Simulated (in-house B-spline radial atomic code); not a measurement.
# No: highest level by several methods

Aim: see how far minus the highest orbital energy of No stands from its tabulated ionisation energy, method by method.

Method: scalar-relativistic (X2C), several functionals, spin-polarised; spherical all-electron atom at the radial basis limit. Code: in-house B-spline radial atomic code version 1.

**Experimental background.**

NIST Atomic Spectra Database reports: ionisation energy of No 6.62621 eV.

The runs below try to reproduce these values; the comparison stands at the end.

### 1 Starting point

* element: nobelium (Z = 102)
* charge: 0
* electrons: 102
* configuration: [Rn] 5f14 7s2
* nucleus: Fermi, rms radius 5.899 fm

The outer shells:

[Rn] 5f14 7s2
```
[Rn] core
5f [↑↓][↑↓][↑↓][↑↓][↑↓][↑↓][↑↓]
7s [↑↓]
```

Where spins are not typed, each open shell is filled with up spins first.

### 2 LDA (PW92)

Settings, as recorded:

```ini
Z = 102
electrons = 102.0
configuration = [Rn] 5f14 7s2
hamiltonian = x2c
method = lda,pw
spin_polarised = True
nucleus = fermi
rms_radius = 5.8989240695087215
mass_number = 259
atomic_mass = 259.100998364
speed_of_light = 137.035999084
```

Results of the run (chosen fields of its result record, rounded):

```text
{
  "status": "converged",
  "scf [iteration, energy, orbital gradient]": [
    [1, -36575.8833907, 2.27],
    [2, -36486.6186211, 0.887],
    [3, -36561.2926875, 0.758],
    [4, -36579.1308758, 0.171],
    [5, -36579.2360305, 0.174],
    [6, -36494.9397754, 0.79],
    [7, -36580.0508506, 0.0283],
    [8, -36580.0855154, 0.0166],
    [9, -36580.1058503, 0.00331],
    [10, -36580.1062272, 0.000142],
    [11, -36580.106228, 4.92e-05],
    [12, -36580.1062281, 5.98e-06],
    [13, -36580.1062281, 1.07e-07]
  ],
  "energy [hartree]": {"total": -36580.1062281, "kinetic": 47821.861641, "nuclear": -97347.6929754, "coulomb": 13519.240754, "xc": -573.515647849},
  "orbitals [hartree, bohr; up spins, the down spins are equal]": [
    ["name", "occ", "eps", "<r>", "<r^2>", "<1/r>", "r_max"],
    ["1s up", 1.0, -5476.1361, 0.010619, 0.0001669, 179.36, 0.005511],
    ["2s up", 1.0, -1066.1887, 0.047581, 0.0027622, 43.768, 0.040624],
    ["2p up", 3.0, -859.59083, 0.045888, 0.002606, 28.607, 0.035066],
    ["3s up", 1.0, -277.6774, 0.12537, 0.01817, 15.087, 0.11685],
    ["3p up", 3.0, -221.40585, 0.13135, 0.020158, 11.153, 0.12134],
    ["3d up", 5.0, -175.86422, 0.1215, 0.017254, 9.857, 0.10021],
    ["4s up", 1.0, -74.658541, 0.27028, 0.082679, 6.2974, 0.25927],
    ["4p up", 3.0, -56.234356, 0.29417, 0.09845, 4.9522, 0.28052],
    ["4d up", 5.0, -39.124681, 0.30587, 0.10763, 4.3549, 0.28462],
    ["5s up", 1.0, -17.239953, 0.54609, 0.33382, 2.8176, 0.52479],
    ["5p up", 3.0, -11.227663, 0.61783, 0.42898, 2.2664, 0.58598],
    ["4f up", 7.0, -22.676584, 0.29493, 0.10086, 3.9926, 0.24213],
    ["5d up", 5.0, -5.3574149, 0.71698, 0.5844, 1.8714, 0.65575],
    ["6s up", 1.0, -2.3287231, 1.2095, 1.6383, 1.139, 1.099],
    ["6p up", 3.0, -0.9678464, 1.5563, 2.7469, 0.8372, 1.3442],
    ["5f up", 7.0, -0.21476271, 1.0636, 1.4236, 1.277, 0.78679],
    ["7s up", 1.0, -0.15828995, 3.7345, 15.928, 0.33679, 3.0914]
  ],
  "sum_r [bohr^k]": {"-1": 1019.123, "1": 58.22375, "2": 84.22618},
  "radius_at_0.001 [bohr]": 4.938,
  "radius_enclosing [bohr]": {"0.5": 0.3219, "0.9": 1.3, "0.99": 3.563},
  "slater [hartree]": {
    "F0(5f up,5f up)": 0.86623,
    "F2(5f up,5f up)": 0.42225,
    "F4(5f up,5f up)": 0.2742,
    "F6(5f up,5f up)": 0.20094,
    "F0(5f up,5f down)": 0.86623,
    "F2(5f up,5f down)": 0.42225,
    "F4(5f up,5f down)": 0.2742,
    "F6(5f up,5f down)": 0.20094,
    "F0(5f up,7s up)": 0.31134,
    "G3(5f up,7s up)": 0.014292,
    "F0(5f up,7s down)": 0.31134,
    "F0(5f down,5f down)": 0.86623,
    "F2(5f down,5f down)": 0.42225,
    "F4(5f down,5f down)": 0.2742,
    "F6(5f down,5f down)": 0.20094,
    "F0(5f down,7s up)": 0.31134,
    "F0(5f down,7s down)": 0.31134,
    "G3(5f down,7s down)": 0.014292,
    "F0(7s up,7s up)": 0.24208,
    "F0(7s up,7s down)": 0.24208,
    "F0(7s down,7s down)": 0.24208
  }
}
```

Wall time 0.32 s (1 thread, shared host).

radius_at_0.001 is where the density falls to 0.001 electrons per bohr³.

Radial density 4πr²n(r) and outer radial functions P(r) = rR(r):

```tsv
r (bohr)	4πr²n	5f down	7s down
0.00164	100.1	0.0000	0.0453
0.00264	136.4	0.0000	0.0509
0.00423	164.2	0.0000	0.0513
0.00679	165.9	0.0001	0.0409
0.0109	140.5	0.0004	0.0134
0.0175	138.2	0.0020	-0.0297
0.0280	192.9	0.0094	-0.0624
0.0450	192.2	0.0400	-0.0321
0.0722	167.9	0.1393	0.0627
0.116	195.4	0.3580	0.0560
0.186	132.1	0.5618	-0.1028
0.298	132.8	0.2887	-0.0029
0.478	55.70	-0.5566	0.1560
0.767	43.47	-1.0532	-0.1696
1.23	18.14	-0.7769	-0.1626
1.97	4.817	-0.3473	0.3407
3.17	1.009	-0.1066	0.5812
5.08	0.2750	-0.0221	0.3653
8.15	0.01638	-0.0023	0.0903
13.1	7.846e-05	-0.0001	0.0063
```

Clear maxima of the radial density (full grid of the record): 0.0054, 0.035, 0.091, 0.23 bohr.

X-ray form factor of the spherical density:

```tsv
sinθ/λ (1/Å)	f (electrons)
0	102.000
0.1	96.964
0.2	87.657
0.3	77.922
0.4	69.140
0.6	55.839
0.8	46.722
1	40.089
1.4	30.740
1.8	23.865
2.5	16.329
4	10.554
6	6.091
```

### 3 BHandHLYP, a global hybrid

Settings: those of step 2 with these lines changed.

```diff
@@ -4,3 +4,3 @@
 hamiltonian = x2c
-method = lda,pw
+method = bhandhlyp
 spin_polarised = True
```

Main fields:

```text
{
  "status": "converged",
  "iterations": 14,
  "energy [hartree]": {"total": -36598.6379436, "kinetic": 47865.20033, "nuclear": -97396.1799798, "coulomb": 13524.703269, "exact_exchange": -291.372569805, "xc": -300.988993023},
  "orbitals [hartree, bohr; up spins, the down spins are equal]": [
    ["name", "occ", "eps", "<r>"],
    ["1s up", 1.0, -5500.8235, 0.010605],
    ["2s up", 1.0, -1074.6486, 0.047528],
    ["2p up", 3.0, -865.88693, 0.045879],
    ["3s up", 1.0, -281.65944, 0.12521],
    ["3p up", 3.0, -224.53854, 0.13126],
    ["3d up", 5.0, -178.32588, 0.12153],
    ["4s up", 1.0, -76.703088, 0.26999],
    ["4p up", 3.0, -57.905435, 0.29354],
    ["4d up", 5.0, -40.369124, 0.30523],
    ["5s up", 1.0, -18.035202, 0.54844],
    ["5p up", 3.0, -11.902602, 0.61953],
    ["4f up", 7.0, -23.48752, 0.29447],
    ["5d up", 5.0, -5.8068226, 0.71935],
    ["6s up", 1.0, -2.5639441, 1.2198],
    ["6p up", 3.0, -1.0983964, 1.5575],
    ["5f up", 7.0, -0.36816089, 1.0479],
    ["7s up", 1.0, -0.18864225, 3.8662]
  ],
  "sum_r [bohr^k]": {"-1": 1019.71, "1": 58.31643, "2": 85.85374}
}
```

Wall time 0.71 s (1 thread, shared host).

### 4 Hartree-Fock

Settings: those of step 3 with these lines changed.

```diff
@@ -4,3 +4,3 @@
 hamiltonian = x2c
-method = bhandhlyp
+method = hf
 spin_polarised = True
```

Main fields:

```text
{
  "status": "converged",
  "iterations": 14,
  "energy [hartree]": {"total": -36589.0512451, "kinetic": 47842.8983602, "nuclear": -97375.1359679, "coulomb": 13526.0620243, "exact_exchange": -582.875661675},
  "orbitals [hartree, bohr; up spins, the down spins are equal]": [
    ["name", "occ", "eps", "<r>"],
    ["1s up", 1.0, -5520.0092, 0.010603],
    ["2s up", 1.0, -1082.0611, 0.047514],
    ["2p up", 3.0, -871.89931, 0.045882],
    ["3s up", 1.0, -285.35447, 0.12514],
    ["3p up", 3.0, -227.5902, 0.13122],
    ["3d up", 5.0, -180.76063, 0.12158],
    ["4s up", 1.0, -78.634077, 0.2699],
    ["4p up", 3.0, -59.526067, 0.29311],
    ["4d up", 5.0, -41.593936, 0.30475],
    ["5s up", 1.0, -18.809347, 0.5506],
    ["5p up", 3.0, -12.559025, 0.62107],
    ["4f up", 7.0, -24.298444, 0.29408],
    ["5d up", 5.0, -6.2424149, 0.72163],
    ["6s up", 1.0, -2.7878488, 1.2296],
    ["6p up", 3.0, -1.2194743, 1.5572],
    ["5f up", 7.0, -0.51619885, 1.0356],
    ["7s up", 1.0, -0.20685493, 4.0615]
  ],
  "sum_r [bohr^k]": {"-1": 1019.427, "1": 58.5758, "2": 88.94382}
}
```

It took 0.59 s on 1 thread, shared host.

### 5 B97-1, a global hybrid

Settings: those of step 4 with these lines changed.

```diff
@@ -4,3 +4,3 @@
 hamiltonian = x2c
-method = hf
+method = b97_1
 spin_polarised = True
```

Main fields:

```text
{
  "status": "converged",
  "iterations": 11,
  "energy [hartree]": {"total": -36599.9456262, "kinetic": 47874.9617318, "nuclear": -97404.3555514, "coulomb": 13523.0558139, "exact_exchange": -122.353351842, "xc": -471.254268657},
  "orbitals [hartree, bohr; up spins, the down spins are equal]": [
    ["name", "occ", "eps", "<r>"],
    ["1s up", 1.0, -5488.89, 0.010607],
    ["2s up", 1.0, -1070.2587, 0.047539],
    ["2p up", 3.0, -862.28819, 0.045883],
    ["3s up", 1.0, -279.49345, 0.12526],
    ["3p up", 3.0, -222.74456, 0.13131],
    ["3d up", 5.0, -176.91006, 0.12151],
    ["4s up", 1.0, -75.553604, 0.27007],
    ["4p up", 3.0, -56.936765, 0.29387],
    ["4d up", 5.0, -39.642683, 0.30557],
    ["5s up", 1.0, -17.575212, 0.54703],
    ["5p up", 3.0, -11.5057, 0.61864],
    ["4f up", 7.0, -23.012859, 0.29469],
    ["5d up", 5.0, -5.5414659, 0.71818],
    ["6s up", 1.0, -2.4284025, 1.2131],
    ["6p up", 3.0, -1.0196955, 1.5537],
    ["5f up", 7.0, -0.27570479, 1.0553],
    ["7s up", 1.0, -0.16546844, 3.8321]
  ],
  "sum_r [bohr^k]": {"-1": 1019.841, "1": 58.30442, "2": 85.47778}
}
```

It took 0.56 s on 1 thread, shared host.

### 6 LC-ωPBE, a range-separated hybrid

Settings: those of step 5 with these lines changed.

```diff
@@ -4,3 +4,3 @@
 hamiltonian = x2c
-method = b97_1
+method = lc_wpbe
 spin_polarised = True
```

Main fields:

```text
{
  "status": "converged",
  "iterations": 13,
  "energy [hartree]": {"total": -36600.6543407, "kinetic": 47883.4540891, "nuclear": -97412.0799692, "coulomb": 13522.2964257, "exact_exchange": -22.2396733964, "xc": -572.08521302},
  "orbitals [hartree, bohr; up spins, the down spins are equal]": [
    ["name", "occ", "eps", "<r>"],
    ["1s up", 1.0, -5481.563, 0.010607],
    ["2s up", 1.0, -1067.3234, 0.047541],
    ["2p up", 3.0, -859.89167, 0.045879],
    ["3s up", 1.0, -278.13738, 0.12527],
    ["3p up", 3.0, -221.63458, 0.13131],
    ["3d up", 5.0, -176.03136, 0.12149],
    ["4s up", 1.0, -74.970307, 0.27005],
    ["4p up", 3.0, -56.474417, 0.29391],
    ["4d up", 5.0, -39.322855, 0.30567],
    ["5s up", 1.0, -17.433349, 0.54673],
    ["5p up", 3.0, -11.433341, 0.6185],
    ["4f up", 7.0, -22.851342, 0.29484],
    ["5d up", 5.0, -5.5633688, 0.71818],
    ["6s up", 1.0, -2.529699, 1.2169],
    ["6p up", 3.0, -1.1287526, 1.5582],
    ["5f up", 7.0, -0.38632595, 1.0544],
    ["7s up", 1.0, -0.2361759, 3.8165]
  ],
  "sum_r [bohr^k]": {"-1": 1019.945, "1": 58.29601, "2": 85.2665}
}
```

It took 3.4 s on 1 thread, shared host.

### 7 The ladder

| method | rung | total energy (hartree) | −ε highest (eV) | −ε less tabulated (eV) |
| --- | --- | --- | --- | --- |
| LDA (PW92) | LDA | -36580.1062 | 4.307 (7s up) | -2.319 |
| BHandHLYP | global hybrid | -36598.6379 | 5.133 (7s up) | -1.493 |
| B97-1 | global hybrid | -36599.9456 | 4.503 (7s up) | -2.124 |
| LC-ωPBE | range-separated hybrid | -36600.6543 | 6.427 (7s up) | -0.200 |
| Hartree-Fock | Hartree-Fock | -36589.0512 | 5.629 (7s up) | -0.997 |

What this shows: The tabulated ionisation energy is 6.62621 ± 5e-05 eV (measured; NIST Atomic Spectra Database). LC-ωPBE comes nearest (-0.200 eV) and LDA (PW92) is farthest (-2.319 eV, 35 %). Mean absolute error by rung: LDA 2.32 eV, global hybrid 1.81 eV, range-separated hybrid 0.20 eV, Hartree-Fock 1.00 eV. Spin-orbit coupling is left out. Every semilocal functional puts the level too high: its potential dies off too fast far from the nucleus, because each electron partly repels itself. A difference of total energies usually does far better than −ε.

What each method cost (CPU seconds, one thread, shared host; runs marked * also made radial tables):

| method | CPU time | miss (eV) |
| --- | --- | --- |
| LDA (PW92)* | 0.32 s | -2.319 |
| B97-1* | 0.56 s | -2.124 |
| Hartree-Fock* | 0.59 s | -0.997 |
| BHandHLYP* | 0.69 s | -1.493 |
| LC-ωPBE* | 3.4 s | -0.200 |
